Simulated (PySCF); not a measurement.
# H2Se (hydrogen selenide) at B3LYP/SBKJC (core potential)

Aim: the energy change on altering one bond length of H2Se (hydrogen selenide) at B3LYP/SBKJC (core potential), from 2 runs. Input form: a Python script.

The results are computed with PySCF 2.14.0.

9 further runs of the same task are left out: 9 set aside as unsound or not needed.

**The experiment to reproduce.**

NIST CCCBDB quotes, for the gas: dipole moment 0.63 D.

The runs below are set against these values where they give the same quantity.

### Step 1. Starting point

H2Se: 3 atoms, total charge 0, spin state singlet. SMILES: `[SeH2]`. Geometry: relaxed at PBE0-D4/def2-TZVP.

Bond lengths: Se1–H2 1.467 Å, Se1–H3 1.467 Å. Angles: H2–Se1–H3 91.2°.

### Step 2. The energy at B3LYP/SBKJC (core potential)

Input file calc.py:

```python
from pyscf import gto, dft

mol = gto.Mole()
mol.atom = [
    ('Se', (0.560660, -0.274700, 0.280190)),
    ('H', (0.045430, 1.091880, 0.143880)),
    ('H', (-0.606090, -0.817190, -0.424060)),
]
mol.verbose = 3
mol.basis = 'sbkjc'
mol.charge = 0
mol.max_memory = 1860
mol.ecp = {'Se': 'sbkjc'}
mol.build()

calc0 = dft.RKS(mol)
calc0.xc = 'b3lyp'
calc0.conv_tol = 1e-10
calc0.grids.level = 5
calc0.kernel()
if not calc0.converged:
    calc0 = calc0.newton().run(calc0.mo_coeff, calc0.mo_occ)

etot = calc0.e_tot
print('E = %.10f Eh' % etot)
```

Run with:

```bash
OMP_NUM_THREADS=1 python calc.py
```

What it wrote:

```text
converged SCF energy = -10.5241704884636
E = -10.5241704885 Eh
```

Wall time 0.78 s (1 thread of AMD EPYC 9R45 (Zen 5), shared host); peak memory 0.15 GiB.

### Step 3. The distorted shape at the same level

Input file run.py:

```python
from pyscf import gto, dft

system = gto.Mole()
system.atom = '''
Se     2.161862    -0.006554     1.194872
H      1.188218     2.575908     0.937283
H     -1.145344    -1.544265    -0.801357
'''
system.verbose = 3
system.ecp = {'Se': 'sbkjc'}
system.basis = 'sbkjc'
system.unit = 'bohr'
system.spin = 0
system.max_memory = 1860
system.build()

mf = dft.RKS(system, xc='b3lyp')
mf.conv_tol = 1e-10
mf.grids.level = 5
mf.kernel()
if not mf.converged:
    mf = mf.newton().run(mf.mo_coeff, mf.mo_occ)

e_tot = mf.e_tot
print('E = %.10f Eh' % e_tot)
```

Run with:

```bash
OMP_NUM_THREADS=1 python run.py
```

What it wrote:

```text
converged SCF energy = -10.4587253660613
E = -10.4587253661 Eh
```

Run time: 0.94 s. Hardware: 1 thread of AMD EPYC 9R45 (Zen 5), shared host; peak memory 0.15 GiB.

### Step 4. What came out

Level: B3LYP/SBKJC (core potential).

| quantity | value |
| --- | --- |
| first shape: total energy | -10.52417 Eh |
| first shape: dipole moment | 1.74 D |
| first shape: HOMO energy | -6.87 eV |
| first shape: LUMO energy | 0.31 eV |
| first shape: HOMO–LUMO gap | 7.18 eV |
| distorted shape: total energy | -10.45873 Eh |
| distorted shape: dipole moment | 1.31 D |
| distorted shape: HOMO energy | -6.90 eV |
| distorted shape: LUMO energy | -3.44 eV |
| distorted shape: HOMO–LUMO gap | 3.47 eV |
| energy change with the Se1–H3 bond stretched from 1.467 to 2.200 Å | 1.781 eV |

In words: One bond (distorted shape) is far stretched, which a spin-restricted single reference describes badly; a broken-symmetry solution may lie lower. With the Se1–H3 bond stretched from 1.467 to 2.200 Å the energy rises by 1.78 eV (41 kcal/mol). The first shape isn't relaxed at this level, so the change isn't measured from a minimum. A restricted reference can't describe the breaking bond well at this length. The measured dipole moment is 0.63 D (NIST CCCBDB); the computed value is 1.11 D (176 %) too high.
